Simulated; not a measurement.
# GaNi3: a trial structure relaxed, part 3 of 3

Aim: relax a trial structure of GaNi3 and see where it ends.

DFT PBE, scalar-relativistic, plane waves, PAW. Earlier steps stand in the parts before.

## 5. Changing settings: xc revpbe, hubbard.sites [{species: Ni, l: d, u_eff: 5.0}], hubbard.double_counting fll, ecutwfc left out

Contents of input.yaml:

```yaml
crystal:
  lattice:
    - [3.5848226912, 0.0, 0.0]
    - [0.0, 3.5848226912, 0.0]
    - [0.0, 0.0, 3.5848226912]
  atoms:
    - { symbol: Ga, position: [0.0, 0.0, 0.0] }
    - { symbol: Ni, position: [0.5, 0.0, 0.5], spin: 0.31 }
    - { symbol: Ni, position: [0.0, 0.5, 0.5], spin: 0.31 }
    - { symbol: Ni, position: [0.5, 0.5, 0.0], spin: 0.31 }
kpoints:
  mp_grid: { grid: [14, 14, 14] }
hamiltonian:
  xc: revpbe
  hubbard: { sites: [{ species: Ni, l: d, u_eff: 5.0 }], double_counting: fll }
scf:
  occupations: { method: gaussian, width: 0.1 }
output:
  forces: true
  eigenvalues: true
  stress: true
magnetization:
  spin_polarized: true
```

On the command line:

```
$ dft run input.yaml --threads 1 --pin off --max-ram 2560MiB --backend cpu --events-out ev --progress --plain --runs-dir out
```

Log:

```text
Warning: RAYON_NUM_THREADS=1 ignored (pool sized by the plan → 1); use --threads N
Ga: projections on atomic orbitals take those of the free atom [Ar] 3d10 4s2 4p1, of charge +0.00 (hamiltonian.pseudopotentials.projection_atoms); the dataset's partial waves leave at most 1.1e-6 of an orbital's norm unspanned inside its sphere
Ni: projections on atomic orbitals take those of the free atom [Ne] 3s2 3p6 3d8 4s2, of charge +0.00 (hamiltonian.pseudopotentials.projection_atoms); the dataset's partial waves leave at most 1.6e-6 of an orbital's norm unspanned inside its sphere
Engine: dft, x86_64-unknown-linux-gnu
Pseudopotentials: kind: paw
Pseudopotential: Ga, paw, valence charge 13, recommended cutoff 420 eV (normal), Ga.paw
Pseudopotential: Ni, paw, valence charge 18, recommended cutoff 420 eV (normal), Ni.paw
Functional definition: revPBE
  parameter kappa = 1.245
  parameter beta = 0.06672455060314922
  exchange = pbe_x(kappa = kappa, mu = beta*pi^2/3)
  correlation = pbe_c(beta = beta)
Crystal: 4 atoms, lattice volume = 46.068 Å³
Basis set: ecut = 420 eV, 895 PW (Γ), exchange–correlation on 48×48×48 points (8 copies of the dense FFT grid, shifted against one another)
Bands: 41, of which v1, the nominal top of the filled ones, is band 34 counted from 1 (33 counted from 0)
Symmetry: 48 space group operations
Space group: Pm-3m (ITA 221), of the structure as read, at distance tolerance 3.6e-5 Å
Magnetic group: BNS 221.92 (UNI 1594), of the structure as read, at distance tolerance 3.6e-5 Å
k-points: 120 of 2744
Non-local potential: Ga, projectors of the file, l = 0: 2, l = 1: 2, l = 2: 3, l = 3: 1
Non-local potential: Ni, projectors of the file, l = 0: 3, l = 1: 2, l = 2: 3, l = 3: 1
PAW form: soft (Blöchl's): semilocal exchange-correlation on the pseudo side does not see the compensation charge
PAW frozen core: Ga, regenerated for the run's functional, and the local potential with it (the file was generated under x = pbe(κ = 0.804, μ = 0.2195149727645171), c = pbe(β = 0.06672455060314922))
PAW frozen core: Ni, regenerated for the run's functional, and the local potential with it (the file was generated under x = pbe(κ = 0.804, μ = 0.2195149727645171), c = pbe(β = 0.06672455060314922))
PAW one-centre angular grid: Ga, 590 points (default); XC on 64 Gauss nodes
PAW one-centre angular grid: Ni, 590 points (default); XC on 64 Gauss nodes
Initial density: superposition of atomic densities (chi_scale 0.1, normalization cell)
Starting moments: Σ|m| = 0.93 μB on 3 of 4 sites
Initial wavefunctions: pseudopotential atomic-orbital guess
Functional: x = revpbe(κ = 1.245, μ = 0.2195149727645171), c = pbe(β = 0.06672455060314922)
SCF iter   1: F=—  HF=-21312.629410 eV  |F-HF|=—  |Δ(HF+E_count)|=         —  Δρ=1.27e-1 (↑8.48e-2 ↓1.27e-1)  dr2=1.59e1  dr2_m=2.13e-1  M=0.236 μB ∫|m|=0.342 μB  β_m=0.30  ethr=3.10e-3  ⟨swp⟩=5.5  Hψ=31898  notcnv=0  defer=139
preconditioner: auto → Kerker (q_TF=auto, 2.904 Å⁻¹)  [metal: Δε(μ)=0.013 eV  Ē_g=11.574 eV  σ=0.100 eV  W_gap=0.07  n_scr=18 (ndim 8)  ℏωp=35.9 eV  f_vac=0.000  D(μ)=1.53/eV (n_scr^D=6)]
spin=Collinear: Kerker preconditioning applied to the charge; magnetization (m = ρ↑ − ρ↓) channel mixes plain (no charge-response kernel on spin).
SCF iter   2: F=—  HF=-21311.377357 eV  |F-HF|=—  |Δ(HF+E_count)|=    1.25e0  Δρ=2.43e-2 (↑1.98e-2 ↓2.43e-2)  dr2=1.54e0  dr2_m=1.07e-2  M=0.502 μB ∫|m|=0.602 μB  β_m=0.30  ethr=3.10e-3  ⟨swp⟩=3.0  Hψ=21262  notcnv=0  defer=501
SCF iter   3: F=—  HF=-21311.238998 eV  |F-HF|=—  |Δ(HF+E_count)|=   1.38e-1  Δρ=2.26e-2 (↑1.77e-2 ↓2.26e-2)  dr2=1.22e0  dr2_m=8.01e-3  M=0.481 μB ∫|m|=0.592 μB  β_m=0.30  ethr=2.30e-3  ⟨swp⟩=2.1  Hψ=12968  notcnv=0  defer=479
SCF iter   4: F=—  HF=-21310.911900 eV  |F-HF|=—  |Δ(HF+E_count)|=   3.27e-1  Δρ=3.63e-2 (↑2.07e-2 ↓3.63e-2)  dr2=9.02e-1  dr2_m=3.56e-2  M=0.700 μB ∫|m|=0.828 μB  β_m=1.00  ethr=1.82e-3  ⟨swp⟩=3.0  Hψ=15736  notcnv=0  defer=479
SCF iter   5: F=—  HF=-21310.935862 eV  |F-HF|=—  |Δ(HF+E_count)|=   2.40e-2  Δρ=1.08e-2 (↑9.16e-3 ↓1.08e-2)  dr2=1.12e-1  dr2_m=5.74e-4  M=0.678 μB ∫|m|=0.858 μB  β_m=0.30  ethr=1.35e-3  ⟨swp⟩=2.0  Hψ=13028  notcnv=0  defer=467
SCF iter   6: F=—  HF=-21310.980266 eV  |F-HF|=—  |Δ(HF+E_count)|=   4.44e-2  Δρ=7.88e-3 (↑3.21e-3 ↓7.88e-3)  dr2=4.02e-2  dr2_m=3.05e-3  M=0.703 μB ∫|m|=0.903 μB  β_m=1.00  ethr=1.67e-4  ⟨swp⟩=2.0  Hψ=10625  notcnv=0  defer=467
SCF iter   7: F=—  HF=-21310.975320 eV  |F-HF|=—  |Δ(HF+E_count)|=   4.95e-3  Δρ=4.39e-3 (↑4.39e-3 ↓3.05e-3)  dr2=9.86e-3  dr2_m=4.55e-4  M=0.703 μB ∫|m|=0.930 μB  β_m=1.00  ethr=6.00e-5  ⟨swp⟩=2.0  Hψ=14319  notcnv=0  defer=467
SCF iter   8: F=—  HF=-21311.003606 eV  |F-HF|=—  |Δ(HF+E_count)|=   2.83e-2  Δρ=2.81e-3 (↑1.46e-3 ↓2.81e-3)  dr2=7.75e-4  dr2_m=1.57e-3  M=0.728 μB ∫|m|=0.976 μB  β_m=1.00  ethr=1.47e-5  ⟨swp⟩=2.0  Hψ=16251  notcnv=0  defer=465
SCF iter   9: F=—  HF=-21311.012319 eV  |F-HF|=—  |Δ(HF+E_count)|=   8.71e-3  Δρ=2.48e-3 (↑8.59e-4 ↓2.48e-3)  dr2=6.25e-4  dr2_m=9.61e-4  M=0.747 μB ∫|m|=1.013 μB  β_m=1.00  ethr=1.16e-6  ⟨swp⟩=2.0  Hψ=17192  notcnv=0  defer=465
SCF iter  10: F=—  HF=-21311.020551 eV  |F-HF|=—  |Δ(HF+E_count)|=   8.23e-3  Δρ=1.64e-3 (↑1.64e-3 ↓1.47e-3)  dr2=2.67e-4  dr2_m=7.96e-4  M=0.763 μB ∫|m|=1.047 μB  β_m=1.00  ethr=9.33e-7  ⟨swp⟩=2.0  Hψ=16315  notcnv=0  defer=465
SCF iter  11: F=—  HF=-21311.026250 eV  |F-HF|=—  |Δ(HF+E_count)|=   5.70e-3  Δρ=2.06e-3 (↑2.06e-3 ↓5.74e-4)  dr2=8.12e-4  dr2_m=6.45e-4  M=0.776 μB ∫|m|=1.079 μB  β_m=1.00  ethr=3.99e-7  ⟨swp⟩=2.0  Hψ=17420  notcnv=0  defer=465
SCF iter  12: F=—  HF=-21311.031080 eV  |F-HF|=—  |Δ(HF+E_count)|=   4.83e-3  Δρ=2.06e-3 (↑9.49e-4 ↓2.06e-3)  dr2=3.49e-4  dr2_m=8.58e-4  M=0.795 μB ∫|m|=1.114 μB  β_m=1.00  ethr=3.99e-7  ⟨swp⟩=2.0  Hψ=14688  notcnv=0  defer=465
SCF iter  13: F=—  HF=-21311.034998 eV  |F-HF|=—  |Δ(HF+E_count)|=   3.92e-3  Δρ=2.72e-3 (↑7.87e-4 ↓2.72e-3)  dr2=1.68e-3  dr2_m=7.34e-4  M=0.811 μB ∫|m|=1.148 μB  β_m=1.00  ethr=3.99e-7  ⟨swp⟩=2.0  Hψ=11677  notcnv=0  defer=465
SCF iter  14: F=—  HF=-21311.038416 eV  |F-HF|=—  |Δ(HF+E_count)|=   3.42e-3  Δρ=3.08e-3 (↑1.04e-3 ↓3.08e-3)  dr2=3.14e-3  dr2_m=6.18e-4  M=0.826 μB ∫|m|=1.179 μB  β_m=1.00  ethr=3.99e-7  ⟨swp⟩=2.0  Hψ=11839  notcnv=0  defer=465
SCF iter  15: F=—  HF=-21311.041402 eV  |F-HF|=—  |Δ(HF+E_count)|=   2.99e-3  Δρ=3.42e-3 (↑1.42e-3 ↓3.42e-3)  dr2=4.81e-3  dr2_m=5.35e-4  M=0.839 μB ∫|m|=1.208 μB  β_m=0.30  ethr=3.99e-7  ⟨swp⟩=2.0  Hψ=11815  notcnv=0  defer=465
Mixer restart at iter 15: flushing history
spin-set hold released at iteration 15 (site moments' squared step at or under half its running peak, from the soft ceiling on): the magnetisation degrees of freedom join the quasi-Newton model from the next iteration; the mixer history was flushed
SCF iter  16: F=—  HF=-21311.043957 eV  |F-HF|=—  |Δ(HF+E_count)|=   2.55e-3  Δρ=2.52e-3 (↑1.28e-3 ↓2.52e-3)  dr2=1.06e-3  dr2_m=8.88e-4  M=0.846 μB ∫|m|=1.226 μB  β_m=0.65  ethr=3.99e-7  ⟨swp⟩=2.0  Hψ=17357  notcnv=0  defer=465
SCF iter  17: F=—  HF=-21311.050225 eV  |F-HF|=—  |Δ(HF+E_count)|=   6.27e-3  Δρ=5.31e-3 (↑4.77e-4 ↓5.31e-3)  dr2=8.58e-3  dr2_m=2.72e-3  M=0.881 μB ∫|m|=1.297 μB  β_m=0.21  ethr=3.99e-7  ⟨swp⟩=2.2  Hψ=17926  notcnv=0  defer=465
SCF iter  18: F=—  HF=-21311.050668 eV  |F-HF|=—  |Δ(HF+E_count)|=   4.43e-4  Δρ=2.13e-3 (↑2.13e-3 ↓2.02e-3)  dr2=1.67e-4  dr2_m=1.70e-3  M=0.891 μB ∫|m|=1.328 μB  β_m=0.62  ethr=3.99e-7  ⟨swp⟩=2.5  Hψ=19205  notcnv=0  defer=463
SCF iter  19: F=—  HF=-21311.052385 eV  |F-HF|=—  |Δ(HF+E_count)|=   1.72e-3  Δρ=2.26e-4 (↑2.26e-4 ↓1.13e-4)  dr2=1.03e-5  dr2_m=8.54e-6  M=0.931 μB ∫|m|=1.432 μB  β_m=0.68  ethr=2.50e-7  ⟨swp⟩=2.3  Hψ=18832  notcnv=0  defer=456
SCF iter  20: F=—  HF=-21311.052391 eV  |F-HF|=—  |Δ(HF+E_count)|=   5.33e-6  Δρ=7.37e-5 (↑7.10e-5 ↓7.37e-5)  dr2=2.64e-6  dr2_m=1.35e-6  M=0.933 μB ∫|m|=1.438 μB  β_m=0.72  ethr=1.54e-8  ⟨swp⟩=2.0  Hψ=14929  notcnv=0  defer=456
SCF iter  21: F=—  HF=-21311.052392 eV  |F-HF|=—  |Δ(HF+E_count)|=   1.02e-6  Δρ=5.17e-5 (↑2.69e-5 ↓5.17e-5)  dr2=7.88e-7  dr2_m=3.66e-7  M=0.933 μB ∫|m|=1.440 μB  β_m=0.77  ethr=3.95e-9  ⟨swp⟩=2.0  Hψ=14589  notcnv=0  defer=456
SCF iter  22: F=—  HF=-21311.052392 eV  |F-HF|=—  |Δ(HF+E_count)|=   3.76e-7  Δρ=3.76e-5 (↑2.27e-5 ↓3.76e-5)  dr2=9.57e-7  dr2_m=6.68e-8  M=0.933 μB ∫|m|=1.440 μB  β_m=0.79  ethr=1.18e-9  ⟨swp⟩=2.0  Hψ=12699  notcnv=0  defer=456
iter 23 did not close the SCF: its close was put off for a magnetic moment that had not settled (scf_convergence_deferred on its scf_iter line)
SCF iter  23: F=-21311.052392 eV  HF=-21311.052392 eV  |F-HF|=2.43e-9  |Δ(HF+E_count)|=   5.07e-8  Δρ=5.70e-6 (↑2.82e-6 ↓5.70e-6)  dr2=6.92e-9  dr2_m=5.61e-9  M=0.933 μB ∫|m|=1.440 μB  β_m=0.89  ethr=1.49e-10  ⟨swp⟩=9.1  Hψ=46909  notcnv=0
SCF iter  24: F=-21311.052392 eV  HF=-21311.052392 eV  |F-HF|=4.07e-10  |Δ(HF+E_count)|=   1.70e-8  Δρ=1.70e-6 (↑8.87e-7 ↓1.70e-6)  dr2=1.48e-9  dr2_m=2.19e-10  M=0.933 μB ∫|m|=1.440 μB  ethr=1.03e-11  ⟨swp⟩=2.0  Hψ=29878  notcnv=0
SCF 1 converged in 24 iterations: F = -21311.052392 eV  dr2 = 1.48e-9
Symmetry: 16 space group operations
k-points: 288 of 2744
Initial density: read from a saved state, or passed on in memory by an earlier SCF of this step, an earlier step, the calling program or the single point that the run made first
Starting moments: Σ|m| = 0.93 μB on 3 of 4 sites; this step starts from the density that it was given
Initial wavefunctions: those read from a saved state, or passed on in memory by an earlier step or the calling program
iter 1 solved again at ethr=2.21e-12 eV; its pass at ethr=1.49e-6 eV (dr2=1.48e-9 eV) is discarded
SCF iter   1: F=—  HF=-21311.052392 eV  |F-HF|=—  |Δ(HF+E_count)|=         —  Δρ=1.70e-6 (↑8.89e-7 ↓1.70e-6)  dr2=1.48e-9  dr2_m=2.18e-10  M=0.933 μB ∫|m|=1.440 μB  ethr=2.21e-12  ⟨swp⟩=1.0  Hψ=102057  notcnv=0
preconditioner: auto → Kerker (q_TF=auto, 2.904 Å⁻¹)  [metal: Δε(μ)=0.008 eV  Ē_g=11.887 eV  σ=0.100 eV  W_gap=0.04  n_scr=18 (ndim 8)  ℏωp=35.9 eV  f_vac=0.000  D(μ)=2.47/eV (n_scr^D=26)]
spin=Collinear: Kerker preconditioning applied to the charge; magnetization (m = ρ↑ − ρ↓) channel mixes plain (no charge-response kernel on spin).
SCF iter   2: F=-21311.052392 eV  HF=-21311.052392 eV  |F-HF|=7.85e-9  |Δ(HF+E_count)|=   1.51e-9  Δρ=2.86e-6 (↑2.61e-6 ↓2.86e-6)  dr2=7.90e-9  dr2_m=1.35e-11  M=0.933 μB ∫|m|=1.440 μB  ethr=2.21e-12  ⟨swp⟩=1.1  Hψ=91208  notcnv=0
SCF 2 converged in 2 iterations: F = -21311.052392 eV  dr2 = 7.90e-9
Symmetry: 12 space group operations
iter 1 solved again at ethr=2.21e-12 eV; its pass at ethr=1.49e-6 eV (dr2=1.48e-9 eV) is discarded
SCF iter   1: F=—  HF=-21311.052392 eV  |F-HF|=—  |Δ(HF+E_count)|=         —  Δρ=1.70e-6 (↑8.89e-7 ↓1.70e-6)  dr2=1.48e-9  dr2_m=2.18e-10  M=0.933 μB ∫|m|=1.440 μB  ethr=2.21e-12  ⟨swp⟩=1.0  Hψ=101927  notcnv=0
spin=Collinear: Kerker preconditioning applied to the charge; magnetization (m = ρ↑ − ρ↓) channel mixes plain (no charge-response kernel on spin).
SCF iter   2: F=-21311.052392 eV  HF=-21311.052392 eV  |F-HF|=7.84e-9  |Δ(HF+E_count)|=   1.51e-9  Δρ=2.86e-6 (↑2.61e-6 ↓2.86e-6)  dr2=7.90e-9  dr2_m=1.35e-11  M=0.933 μB ∫|m|=1.440 μB  ethr=2.21e-12  ⟨swp⟩=1.1  Hψ=91140  notcnv=0
SCF 3 converged in 2 iterations: F = -21311.052392 eV  dr2 = 7.90e-9
SCF converged after 24 iterations
Magnetization: 0.9328 μB (33.9664 up, 33.0336 down)
Absolute magnetization: 1.4387 μB (∫|ρ↑−ρ↓|, with the PAW one-centre terms)
Spin contamination: 0.0788 ħ² per cell (⟨S²⟩ above its minimum at these occupations)
Per-site moments (μB) at R_I (Å): [(-0.035129140095862994, 1.0456266291483083), (0.37830418202619975, 1.0456266291483083), (0.3783041820261995, 1.0456266291483083), (0.37830418202619903, 1.0456266291483083)]
Free energy (F): -21311.052392 eV
Harris-Foulkes:  -21311.052392 eV  (|F-HF|=4.07e-10)
Internal energy: -21311.040026 eV  (E = F + TS)
E sigma→0 (E₀):  -21311.046209 eV
Entropy (-TS):   -0.012366 eV (-3.092 meV/atom)
Fermi energy:    16.543503 eV
--- Per-component energies (eV) ---
  E_band       = -855.708620
  E_kinetic    = 974.816364
  E_local      = -12262.268476  (includes V_loc(G=0)·N_el)
  E_nonlocal   = 2358.520869
  E_hartree    = 5271.007580
  E_xc         = -323.402317
  E_vxc        = -385.590710  (∫ρ·V_xc dr)
  E_hubbard    = 6.431504  (on-site DFT+U / exact-exchange correction)
  E_vhub       = -54.524901  (the Hubbard potential's part of the band-sum identity)
  E_paw        = -6917.016202  (= ΣΔE_a)
  E_vpaw       = -2028.674153  (= ΣTr[D̂ρ^β])
  E_aug_tail   = 0.001492  (compensation charges beyond the density's cutoff)
  E_ewald      = -10418.947027
  E_core_change = -0.183815  (= ΣΔE_core)
  E_smearing   = -0.012366  (= −TS)
  E_closure    = -0.000000  (closes the sum)
  Σ components = -21311.052392   (vs F -21311.052392, Δ=0.00e0)
--- Forces (eV/Å), atoms counted from 1 ---
  atom   1  Ga     0.00000000     0.00000000    -0.00000000
  atom   2  Ni     0.00000000    -0.00000000    -0.00000000
  atom   3  Ni     0.00000000     0.00000000     0.00000000
  atom   4  Ni     0.00000000     0.00000000    -0.00000000
  max |Σ_I F_I| component: 1.19e-28 eV/Å
--- Stress (GPa, compression-positive) ---
        4.245231       0.000000       0.000000
       -0.000000       4.245231       0.000000
        0.000000       0.000000       4.245231
  P = ⅓ Tr σ = 4.2452 GPa (42.452 kbar)
--- Band table (eV; the first three rows and the last of 240) ---
  k-point 0 ↑: bands = ["-85.2389", "-85.2132", "-85.2132", "-45.7293", "-45.7293", "-45.7293", "-45.5386", "-45.5386", "-45.5386", "-45.5345", "-45.5345", "-45.5345", "2.0395", "2.0395", "2.0996", "2.0996", "2.0996", "6.3603", "11.2062", "12.3440", "12.3440", "12.3440", "12.3657", "12.3657", "14.4831", "14.4831", "14.4831", "14.9982", "14.9982", "15.4467", "15.4578", "15.4578", "15.4578", "17.5438", "17.5438", "17.5438", "22.5713", "24.3688", "24.3688", "28.7248", "28.7248"]
  k-point 1 ↑: bands = ["-85.2386", "-85.2134", "-85.2131", "-45.7288", "-45.7288", "-45.7284", "-45.5389", "-45.5389", "-45.5387", "-45.5356", "-45.5348", "-45.5348", "2.0408", "2.0440", "2.1001", "2.1002", "2.1002", "6.4206", "11.2335", "12.3403", "12.3536", "12.3556", "12.3556", "12.3994", "14.4386", "14.4386", "14.4707", "14.9671", "14.9976", "15.3522", "15.3522", "15.4233", "15.4579", "17.2069", "17.7399", "17.7399", "22.7505", "24.3757", "24.6677", "28.5045", "28.5806"]
  k-point 2 ↑: bands = ["-85.2377", "-85.2140", "-85.2129", "-45.7275", "-45.7275", "-45.7258", "-45.5399", "-45.5399", "-45.5390", "-45.5387", "-45.5354", "-45.5354", "2.0444", "2.0566", "2.1013", "2.1017", "2.1017", "6.6002", "11.3098", "12.2539", "12.3812", "12.3900", "12.3900", "12.4981", "14.3106", "14.3106", "14.4355", "14.8736", "14.9944", "15.1267", "15.1267", "15.3548", "15.4580", "16.4474", "18.2354", "18.2354", "23.0101", "24.3966", "25.5926", "27.9763", "28.0093"]
  k-point 119 ↓: bands = ["-84.7232", "-84.7232", "-84.7232", "-45.2018", "-45.1811", "-45.1811", "-45.1811", "-45.0706", "-45.0706", "-45.0706", "-45.0388", "-45.0388", "2.0441", "2.0441", "2.0441", "2.1629", "2.1629", "9.5220", "13.0955", "13.0955", "13.0955", "14.2750", "14.2750", "14.2750", "14.5573", "14.5573", "14.5573", "14.5598", "14.5598", "14.5598", "15.0871", "15.0871", "16.6237", "16.6237", "16.6237", "16.7800", "18.6415", "21.7052", "21.7052", "21.7052", "35.9994"]
Occupation matrices written to <dir>
```

Run time: 3.1 min. Hardware: 1 thread of Intel Xeon Platinum 8259CL at 2.50GHz (Skylake/Cascade Lake), shared host; peak memory 1.3 GiB.

```
    run     ending   energy change  pressure (GPa)  gap (eV)  abs. moment (μB)  force (eV/Å)  cycles     time
 step 4  converged               -             0.0      0.00              1.00          0.00       -  3.3 min
variant  converged  not comparable             4.2      0.00              1.44          0.00      24  3.1 min
```

After a change of functional the difference of the totals has no physical meaning; the pressure goes from 0.0 to 4.2 GPa and the absolute moment goes from 1.00 to 1.44 μB. The Hubbard U and double counting of the Hubbard term changed too.

## 6. What came out

What follows sums up all 3 parts. Changes of volume or cell count from the first structure of part 1.

```
                              quantity                                                                      value
symmetry at the end (tolerance 0.05 Å)                                                space group Pm-3m (No. 221)
                     conventional cell  a = 3.585 Å, b = 3.585 Å, c = 3.585 Å, α = 90.00°, β = 90.00°, γ = 90.00°
                                volume                                                              11.52 Å³/atom
              energy over the elements                                                              -0.28 eV/atom
                       gap on the mesh                                                               none (metal)
                          total moment                                                               0.81 μB/cell
```

In words: The space group Pm-3m (No. 221) is kept, and the volume per atom grows by 4.2 % from the first guess. A negative formation energy is needed for stability but isn't enough; other structures and compounds were not set against it here. No finished test with a distortion of lower symmetry is shown, so the end may be a saddle point. Other magnetic orders were not searched.
